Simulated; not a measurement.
# Ga: from the listed structure to its properties, part 2 of 2

The task, for Ga: relax cell and atoms, compute bands, density of states and charges and compare with the cell as listed.

DFT PBEsol, scalar-relativistic, plane waves, PAW. The steps go on from the part before.

## 4. Static run: bands, density of states and charges

input.yaml reads:

```yaml
crystal:
  lattice:
    - [2.2353010081, -3.7968229524, 0.0]
    - [2.2353010081, 3.7968229524, 0.0]
    - [0.0, 0.0, 4.4922268201]
  atoms:
    - { symbol: Ga, position: [0.8440003183, 0.1559996817, 0.0831894145] }
    - { symbol: Ga, position: [0.6559996817, 0.3440003183, 0.5831894145] }
    - { symbol: Ga, position: [0.1559996817, 0.8440003183, 0.9168105855] }
    - { symbol: Ga, position: [0.3440003183, 0.6559996817, 0.4168105855] }
basis:
  ecutwfc: 420
kpoints:
  mp_grid: { grid: [12, 12, 10] }
  band_path:
    path:
      - [[0.0, 0.0, 0.0], [-0.5, 0.5, 0.0], [-0.33665055, 0.66334945, 0.0]]
      - [[0.33665055, 0.33665055, 0.0], [0.0, 0.0, 0.0], [0.0, 0.0, 0.5], [0.33665055, 0.33665055, 0.5]]
      - [[-0.33665055, 0.66334945, 0.5], [-0.5, 0.5, 0.5], [-0.5, 0.5, 0.0]]
      - [[0.0, 0.0, 0.0], [0.0, 0.5, 0.0], [0.0, 0.5, 0.5], [0.0, 0.0, 0.5], [-0.5, 0.5, 0.5]]
    npoints: 14
hamiltonian:
  xc: pbesol
scf:
  occupations: { method: gaussian, width: 0.1 }
  n_extra_bands: 10
output:
  forces: true
  stress: true
  eigenvalues: true
  populations: true
  dos: { projected: true, de: 0.02, nscf_kmesh: { grid: [18, 18, 15] } }
  bader: true
  write_density: true
  write_potential: true
  elf: true
  volumetric_format: npy
```

The run is started by

```
> dft run input.yaml --threads 1 --pin off --max-ram 2560MiB --backend cpu --events-out ev --progress --plain --runs-dir out
```

The log of the run:

```text
Warning: RAYON_NUM_THREADS=1 ignored (pool sized by the plan → 1); use --threads N
scf.n_extra_bands = 10 over 26 filled bands (N_el = 52.0): the run solves 36 bands
Engine: dft, aarch64-unknown-linux-gnu
Pseudopotentials: kind: paw
Pseudopotential: Ga, paw, valence charge 13, recommended cutoff 420 eV (normal), Ga.paw
Functional definition: PBEsol
  exchange = pbesol_x
  correlation = pbesol_c
Crystal: 4 atoms, lattice volume = 76.251 Å³
Basis set: ecut = 420 eV, 1509 PW (Γ), exchange–correlation on 60×60×64 points (8 copies of the dense FFT grid, shifted against one another)
Bands: 36, of which v1, the nominal top of the filled ones, is band 26 counted from 1 (25 counted from 0)
Symmetry: 8 space group operations
Space group: Cmce (ITA 64), of the structure as read, at distance tolerance 4.2e-5 Å
k-points: 258 of 1440
Non-local potential: Ga, projectors of the file, l = 0: 2, l = 1: 2, l = 2: 3, l = 3: 1
PAW form: soft (Blöchl's): semilocal exchange-correlation on the pseudo side does not see the compensation charge
PAW frozen core: Ga, regenerated for the run's functional, and the local potential with it (the file was generated under x = pbe(κ = 0.804, μ = 0.2195149727645171), c = pbe(β = 0.06672455060314922))
PAW one-centre angular grid: Ga, 590 points (default); XC on 64 Gauss nodes
Initial density: superposition of atomic densities (neutral atoms: chi_scale 0, normalization atom), corrected by the library's trained network
Initial wavefunctions: pseudopotential atomic-orbital guess
Functional: x = pbesol(κ = 0.804, μ = 0.12345679012345678), c = pbesol(β = 0.046)
SCF iter   1: F=—  HF=-14972.818339 eV  |F-HF|=—  |Δ(HF+E_count)|=         —  Δρ=1.95e-3  dr2=2.57e-3  ethr=1.77e-3  ⟨swp⟩=5.1  Hψ=35534  notcnv=0  defer=138
preconditioner: auto → Kerker (q_TF=auto, 2.560 Å⁻¹)  [metal: Δε(μ)=0.012 eV  Ē_g=18.115 eV  σ=0.100 eV  W_gap=0.07  n_scr=20 (ndim 8)  ℏωp=30.7 eV  f_vac=0.005  D(μ)=0.72/eV (n_scr^D=0)]
SCF iter   2: F=—  HF=-14972.814441 eV  |F-HF|=—  |Δ(HF+E_count)|=   3.90e-3  Δρ=1.33e-3  dr2=1.25e-3  ethr=4.94e-6  ⟨swp⟩=2.0  Hψ=16585  notcnv=0  defer=165
SCF iter   3: F=—  HF=-14972.814249 eV  |F-HF|=—  |Δ(HF+E_count)|=   1.92e-4  Δρ=4.00e-4  dr2=1.64e-4  ethr=2.41e-6  ⟨swp⟩=2.0  Hψ=14847  notcnv=0  defer=165
SCF iter   4: F=—  HF=-14972.814264 eV  |F-HF|=—  |Δ(HF+E_count)|=   1.57e-5  Δρ=3.73e-4  dr2=1.10e-4  ethr=3.16e-7  ⟨swp⟩=2.0  Hψ=14758  notcnv=0  defer=165
SCF iter   5: F=—  HF=-14972.814202 eV  |F-HF|=—  |Δ(HF+E_count)|=   6.24e-5  Δρ=1.03e-4  dr2=1.77e-5  ethr=2.11e-7  ⟨swp⟩=2.0  Hψ=14563  notcnv=0  defer=165
SCF iter   6: F=—  HF=-14972.814197 eV  |F-HF|=—  |Δ(HF+E_count)|=   5.30e-6  Δρ=6.99e-5  dr2=3.43e-6  ethr=3.41e-8  ⟨swp⟩=2.0  Hψ=15112  notcnv=0  defer=165
SCF iter   7: F=—  HF=-14972.814196 eV  |F-HF|=—  |Δ(HF+E_count)|=   5.11e-7  Δρ=2.33e-5  dr2=3.12e-7  ethr=6.60e-9  ⟨swp⟩=2.8  Hψ=15297  notcnv=0  defer=165
SCF iter   8: F=-14972.814196 eV  HF=-14972.814196 eV  |F-HF|=5.07e-10  |Δ(HF+E_count)|=   8.20e-8  Δρ=1.70e-6  dr2=3.47e-9  ethr=1.92e-10  ⟨swp⟩=12.0  Hψ=66385  notcnv=0
SCF 1 converged in 8 iterations: F = -14972.814196 eV  dr2 = 3.47e-9
NSCF: frozen V_eff on 158 k-points
NSCF: frozen V_eff on 728 k-points
SCF converged after 8 iterations
Free energy (F): -14972.814196 eV
Harris-Foulkes:  -14972.814196 eV  (|F-HF|=5.07e-10)
Internal energy: -14972.810557 eV  (E = F + TS)
E sigma→0 (E₀):  -14972.812377 eV
Entropy (-TS):   -0.003639 eV (-0.910 meV/atom)
Fermi energy:    9.200990 eV
--- Per-component energies (eV) ---
  E_band       = -170.181503
  E_kinetic    = 462.931056
  E_local      = -7527.058344  (includes V_loc(G=0)·N_el)
  E_nonlocal   = 1695.351751
  E_hartree    = 3530.659296
  E_xc         = -276.084279
  E_vxc        = -234.609567  (∫ρ·V_xc dr)
  E_paw        = -7788.028428  (= ΣΔE_a)
  E_vpaw       = -1628.115277  (= ΣTr[D̂ρ^β])
  E_aug_tail   = -0.000436  (compensation charges beyond the density's cutoff)
  E_ewald      = -5074.033085
  E_core_change = 3.451911  (= ΣΔE_core)
  E_smearing   = -0.003639  (= −TS)
  E_closure    = 0.000000  (closes the sum)
  Σ components = -14972.814196   (vs F -14972.814196, Δ=0.00e0)
--- Forces (eV/Å), atoms counted from 1 ---
  atom   1  Ga     0.00000000     0.00079801     0.00031213
  atom   2  Ga    -0.00000000    -0.00079801     0.00031213
  atom   3  Ga    -0.00000000    -0.00079801    -0.00031213
  atom   4  Ga     0.00000000     0.00079801    -0.00031213
  max |Σ_I F_I| component: 1.39e-17 eV/Å
--- Stress (GPa, compression-positive) ---
        0.007057       0.000000       0.000000
        0.000000       0.006629       0.000000
        0.000000       0.000000      -0.000289
  P = ⅓ Tr σ = 0.0045 GPa (0.045 kbar)
--- Band table (eV; the first three rows and the last of 258) ---
  k-point 0: bands = ["-5.9036", "-5.8936", "-5.8567", "-5.8399", "-5.8211", "-5.7965", "-5.7321", "-5.6759", "-5.6487", "-5.6327", "-5.6231", "-5.6156", "-5.5996", "-5.5607", "-5.5366", "-5.4815", "-5.4281", "-5.4188", "-5.3860", "-5.3068", "-2.0026", "5.0037", "5.4298", "7.4631", "7.5709", "8.4760", "10.1514", "10.2169", "10.3149", "14.4445", "14.6923", "15.9341", "16.1126", "16.7774", "17.3262", "17.4477"]
  k-point 1: bands = ["-5.8994", "-5.8982", "-5.8511", "-5.8452", "-5.8209", "-5.7922", "-5.7344", "-5.6981", "-5.6389", "-5.6325", "-5.6270", "-5.6136", "-5.5883", "-5.5541", "-5.5470", "-5.4721", "-5.4279", "-5.4183", "-5.3871", "-5.3101", "-1.9271", "3.9307", "6.5159", "7.5403", "7.6383", "8.5296", "10.0068", "10.3343", "10.5212", "13.7565", "14.1820", "15.3483", "16.1699", "16.2828", "16.7671", "17.4135"]
  k-point 2: bands = ["-5.9047", "-5.8824", "-5.8558", "-5.8506", "-5.8200", "-5.7876", "-5.7279", "-5.7233", "-5.6663", "-5.6616", "-5.5992", "-5.5849", "-5.5753", "-5.5550", "-5.5495", "-5.4544", "-5.4269", "-5.4175", "-5.3903", "-5.3201", "-1.7004", "2.7455", "7.6951", "7.7692", "7.8404", "8.6826", "9.9636", "10.3505", "10.9338", "12.9404", "13.3572", "14.2053", "15.3960", "15.4034", "15.7010", "18.7038"]
  k-point 257: bands = ["-5.9217", "-5.9217", "-5.8392", "-5.8392", "-5.8228", "-5.8228", "-5.7693", "-5.7693", "-5.6506", "-5.6506", "-5.5661", "-5.5661", "-5.5162", "-5.5162", "-5.5026", "-5.5026", "-5.4148", "-5.4148", "-5.3676", "-5.3676", "1.5611", "1.5611", "3.8140", "3.8140", "7.9281", "7.9281", "8.3076", "8.3076", "16.0369", "16.0369", "17.3016", "17.3016", "18.2689", "18.2689", "20.0306", "20.0306"]
--- Löwdin populations: 4 sites ---
  site symbol       q [e]
     0     Ga     12.9816
     1     Ga     12.9816
     2     Ga     12.9816
     3     Ga     12.9816
  spilling = 0.001417 (of n_electrons = 52.000000)
--- Bader charges: 4 sites ---
  site symbol  charge [e]  shift [e]
     0     Ga      0.0000     0.0000
     1     Ga      0.0000     0.0000
     2     Ga      0.0000     0.0000
     3     Ga      0.0000     0.0000
  estimated error of the sums over rays = 2.2e-4 e
```

Run time: 2.6 min. Hardware: 1 thread of Arm Neoverse V2, shared host; peak memory 1.2 GiB.

Site by site:

```
atom  Löwdin electrons  Bader charge (e)  Bader volume (Å³)
 Ga1             12.98             +0.00               19.1
 Ga2             12.98             +0.00               19.1
 Ga3             12.98             -0.00               19.1
 Ga4             12.98             +0.00               19.1
```

From bands.tsv, the levels nearest the Fermi level at the path's corners, in eV from the Fermi level:

| point | band 23 | band 24 | band 25 | band 26 | band 27 | band 28 | band 29 | band 30 |
| --- | --- | --- | --- | --- | --- | --- | --- | --- |
| Γ | -3.77 | -1.74 | -1.63 | -0.72 | 0.95 | 1.02 | 1.11 | 5.24 |
| Y | -4.07 | -3.33 | -1.71 | -1.56 | 1.12 | 1.22 | 3.49 | 3.88 |
| C0 | -6.57 | -1.09 | -1.06 | -0.13 | -0.04 | 1.03 | 2.05 | 2.91 |
| Σ0 | -6.57 | -1.09 | -1.06 | -0.13 | -0.04 | 1.03 | 2.05 | 2.91 |
| Γ | -3.77 | -1.74 | -1.63 | -0.72 | 0.95 | 1.02 | 1.11 | 5.24 |
| Z | -0.01 | -0.01 | 0.02 | 0.02 | 0.12 | 0.12 | 2.12 | 2.12 |
| A0 | -6.07 | -6.07 | -3.69 | -3.69 | 4.24 | 4.24 | 5.22 | 5.22 |
| E0 | -6.07 | -6.07 | -3.69 | -3.69 | 4.24 | 4.24 | 5.22 | 5.22 |
| T | -5.39 | -5.39 | -1.27 | -1.27 | -0.89 | -0.89 | 6.84 | 6.84 |
| Y | -4.07 | -3.33 | -1.71 | -1.56 | 1.12 | 1.22 | 3.49 | 3.88 |
| Γ | -3.77 | -1.74 | -1.63 | -0.72 | 0.95 | 1.02 | 1.11 | 5.24 |
| S | -3.42 | -3.42 | -1.38 | -1.38 | 0.77 | 0.77 | 4.26 | 4.26 |
| R | -6.33 | -6.33 | -1.54 | -1.54 | 0.56 | 0.56 | 7.38 | 7.38 |
| Z | -0.01 | -0.01 | 0.02 | 0.02 | 0.12 | 0.12 | 2.12 | 2.12 |
| T | -5.39 | -5.39 | -1.27 | -1.27 | -0.89 | -0.89 | 6.84 | 6.84 |

States per cell in windows of 1 eV, from dos.tsv and pdos.tsv (zero at the Fermi level):

```
from  to  total  Ga 4s  Ga 4p
  -8  -7   0.97   0.51   0.44
  -7  -6   0.98   0.50   0.46
  -6  -5   1.19   0.56   0.61
  -5  -4   1.09   0.52   0.56
  -4  -3   1.17   0.40   0.75
  -3  -2   1.38   0.31   1.05
  -2  -1   1.88   0.26   1.59
  -1   0   1.29   0.17   1.09
   0   1   1.07   0.29   0.74
   1   2   1.87   0.57   1.21
   2   3   1.69   0.41   1.18
   3   4   1.88   0.38   1.36
   4   5   1.99   0.33   1.45
   5   6   1.93   0.28   1.40
```

Below -8 eV lie 42 or so more states.

Axes a, b and c in the maps are those of this run's conventional cell (a, b, c = 4.471, 7.594, 4.492 Å).

Density in a lattice plane of the grid's cell (edges 7.59 and 4.49 Å, at 0.000 of the third edge), which holds Ga.

Ten even steps from '0' (0.03 e/Å³) to '9' (43.63 e/Å³):
```
000000000000000000029600
000000000000000000002100
000000000000000000000000
000000002100000000000000
000000029600000000000000
000000002100000120000000
000000000000000692000000
000000000000000120000000
000000000000000000000000
000120000000000000000000
000692000000000000000000
000120000000000000002100
```
Columns run along the first of these edges and rows up along the second, over one cell in 24 and 12 even steps from the bottom left corner. Atoms in the plane (fractional): Ga at (0.16, 0.08), Ga at (0.34, 0.58), Ga at (0.84, 0.92), Ga at (0.66, 0.42).

ELF in the same plane.

Ten even steps from '0' (0.02) to '9' (0.63):
```
985434576531000234303015
786456765443211134410035
543355443344543355443344
211234410035786446765443
000244303015985434576531
001354310036963001345310
013567543458951030344200
234456764468753001443211
544334455334544334455334
753001443111234456765468
951030343200013567543458
963001345310001354310036
```
Columns run along the first of these edges and rows up along the second, over one cell in 24 and 12 even steps from the bottom left corner. Atoms in the plane (fractional): Ga at (0.16, 0.08), Ga at (0.34, 0.58), Ga at (0.84, 0.92), Ga at (0.66, 0.42).

Both are smooth fields of the valence electrons: close to the nuclei they are not physical.

Outside the cores ELF peaks at 0.63 on the Ga–Ga line, 1.3 Å from Ga; 0.61 between the atoms, 1.4 Å from Ga.

## 5. Back to the database's cell

input.yaml reads:

```yaml
crystal:
  lattice:
    - [2.2615, -3.8305, 0.0]
    - [2.2615, 3.8305, 0.0]
    - [0.0, 0.0, 4.524]
  atoms:
    - { symbol: Ga, position: [0.8451, 0.1549, 0.081] }
    - { symbol: Ga, position: [0.6549, 0.3451, 0.581] }
    - { symbol: Ga, position: [0.1549, 0.8451, 0.919] }
    - { symbol: Ga, position: [0.3451, 0.6549, 0.419] }
basis:
  ecutwfc: 420
kpoints:
  mp_grid: { grid: [12, 12, 10] }
hamiltonian:
  xc: pbesol
scf:
  occupations: { method: gaussian, width: 0.1 }
output:
  forces: true
  stress: true
  eigenvalues: true
  populations: true
```

The run is started by

```
> dft run input.yaml --threads 1 --pin off --max-ram 2560MiB --backend cpu --events-out ev --progress --plain --runs-dir out
```

The log of the run, shortened:

```text
Warning: RAYON_NUM_THREADS=1 ignored (pool sized by the plan → 1); use --threads N
[...]
[... 3 set-up lines as earlier in the session ...]
[...]
Crystal: 4 atoms, lattice volume = 78.380 Å³
Basis set: ecut = 420 eV, 1517 PW (Γ), exchange–correlation on 60×60×64 points (8 copies of the dense FFT grid, shifted against one another)
Bands: 32, of which v1, the nominal top of the filled ones, is band 26 counted from 1 (25 counted from 0)
[... 2 set-up lines as earlier in the session ...]
k-points: 258 of 1440
[...]
SCF iter   1: F=—  HF=-14972.804100 eV  |F-HF|=—  |Δ(HF+E_count)|=         —  Δρ=1.92e-3  dr2=2.61e-3  ethr=1.77e-3  ⟨swp⟩=5.6  Hψ=31775  notcnv=0
[...]
SCF iter   7: F=-14972.799890 eV  HF=-14972.799891 eV  |F-HF|=1.19e-7  |Δ(HF+E_count)|=   6.66e-7  Δρ=1.38e-5  dr2=9.01e-8  ethr=1.92e-10  ⟨swp⟩=5.9  Hψ=41516  notcnv=0
[...]
SCF converged after 7 iterations
Free energy (F): -14972.799890 eV
[...]
E sigma→0 (E₀):  -14972.797821 eV
Entropy (-TS):   -0.004139 eV (-1.035 meV/atom)
Fermi energy:    8.854014 eV
[...]
--- Forces (eV/Å), atoms counted from 1 ---
  atom   1  Ga     0.00000000     0.15319591     0.04038672
  atom   2  Ga    -0.00000000    -0.15319591     0.04038672
  atom   3  Ga    -0.00000000    -0.15319591    -0.04038672
  atom   4  Ga     0.00000000     0.15319591    -0.04038672
[...]
--- Stress (GPa, compression-positive) ---
       -1.937583       0.000000       0.000000
        0.000000      -1.068188       0.000000
        0.000000       0.000000      -1.674616
  P = ⅓ Tr σ = -1.5601 GPa (-15.601 kbar)
--- Band table (eV; the first three rows and the last of 258) ---
[...]
--- Löwdin populations: 4 sites ---
  site symbol       q [e]
     0     Ga     12.9821
     1     Ga     12.9821
     2     Ga     12.9821
     3     Ga     12.9821
  spilling = 0.001378 (of n_electrons = 52.000000)
```

Wall time 40 s (1 thread of Arm Neoverse V2, shared host); peak memory 0.65 GiB.

By site:

| atom | Löwdin electrons |
| --- | --- |
| Ga1 | 12.98 |
| Ga2 | 12.98 |
| Ga3 | 12.98 |
| Ga4 | 12.98 |

## 6. Atoms relaxed in the listed cell

Edit input.yaml of step 5 so:

```diff
@@ -22,2 +22,5 @@
   eigenvalues: true
-  populations: true
+relax:
+  adjacent_minimum: "off"
+  f_tol: 0.01
+  max_steps: 40
```

The run is started by

```
> dft run input.yaml --threads 1 --pin off --max-ram 2560MiB --backend cpu --events-out ev --progress --plain --runs-dir out
```

The log of the run, shortened:

```text
[...]
relax step   3: F+E_penalty+E_count = -14972.80354878 eV  Δ(F+E_penalty+E_count) = -2.185e-4 eV  max|allowed force component| = 5.206e-3 eV/Å  Δτ_max = 0.0033 Å  (4 SCF iters, accepted)
SCF converged after 4 iterations
Free energy (F): -14972.803549 eV
[...]
E sigma→0 (E₀):  -14972.801460 eV
Entropy (-TS):   -0.004177 eV (-1.044 meV/atom)
Fermi energy:    8.838897 eV
[...]
--- Forces (eV/Å), atoms counted from 1 ---
  atom   1  Ga     0.00000000    -0.00099481     0.00520597
  atom   2  Ga    -0.00000000     0.00099481     0.00520597
  atom   3  Ga    -0.00000000     0.00099481    -0.00520597
  atom   4  Ga     0.00000000    -0.00099481    -0.00520597
[...]
--- Stress (GPa, compression-positive) ---
       -1.650565       0.000000       0.000000
        0.000000      -1.585378       0.000000
        0.000000       0.000000      -1.367031
  P = ⅓ Tr σ = -1.5343 GPa (-15.343 kbar)
--- Band table (eV; the first three rows and the last of 258) ---
[...]
--- Relaxed structure (3 steps of the walk, 3 accepted, 0 SCFs on fresh bases) ---
  F+E_penalty+E_count = -14972.80354878 eV   max|allowed force component| = 5.206e-3 eV/Å
  atoms:
    - { symbol: Ga, position: [0.8437295602929303, 0.15627043970706955, 0.08226604849054839] }
    - { symbol: Ga, position: [0.6562704397070696, 0.34372956029293034, 0.5822660484905484] }
    - { symbol: Ga, position: [0.15627043970706955, 0.8437295602929303, 0.9177339515094517] }
    - { symbol: Ga, position: [0.34372956029293034, 0.6562704397070696, 0.41773395150945153] }
```

Run time: 86 s. Hardware: 1 thread of Arm Neoverse V2, shared host; peak memory 0.68 GiB.

## 7. What came out

This closing draws on all 2 parts. Changes of volume or cell count from the first structure of part 1.

```
                   quantity                                                                      value
relaxed cell (conventional)  a = 4.471 Å, b = 7.594 Å, c = 4.492 Å, α = 90.00°, β = 90.00°, γ = 90.00°
       space group (0.01 Å)                                                              Cmce (No. 64)
                     volume                                                              19.06 Å³/atom
                        gap                                                               none (metal)
  states at the Fermi level                                                       0.62 per eV per cell
              Bader charges                                                                 Ga +0.00 e
                listed cell            3.6 meV/atom above the relaxed cell, -1.6 GPa, gap none (metal)
 listed cell, atoms relaxed            2.7 meV/atom above the relaxed cell, -1.5 GPa, gap none (metal)
```

What this shows: The cell shrank by 2.7 % in volume on relaxing. The start is a reported cell, which holds thermal expansion that this zero-temperature run lacks. There is no gap at this level. Of the projected weight within 0.25 eV of the Fermi level, the largest part is Ga 4p (83 %). Held at the listed cell, the crystal is under -1.5 GPa and lies 2.7 meV/atom higher.
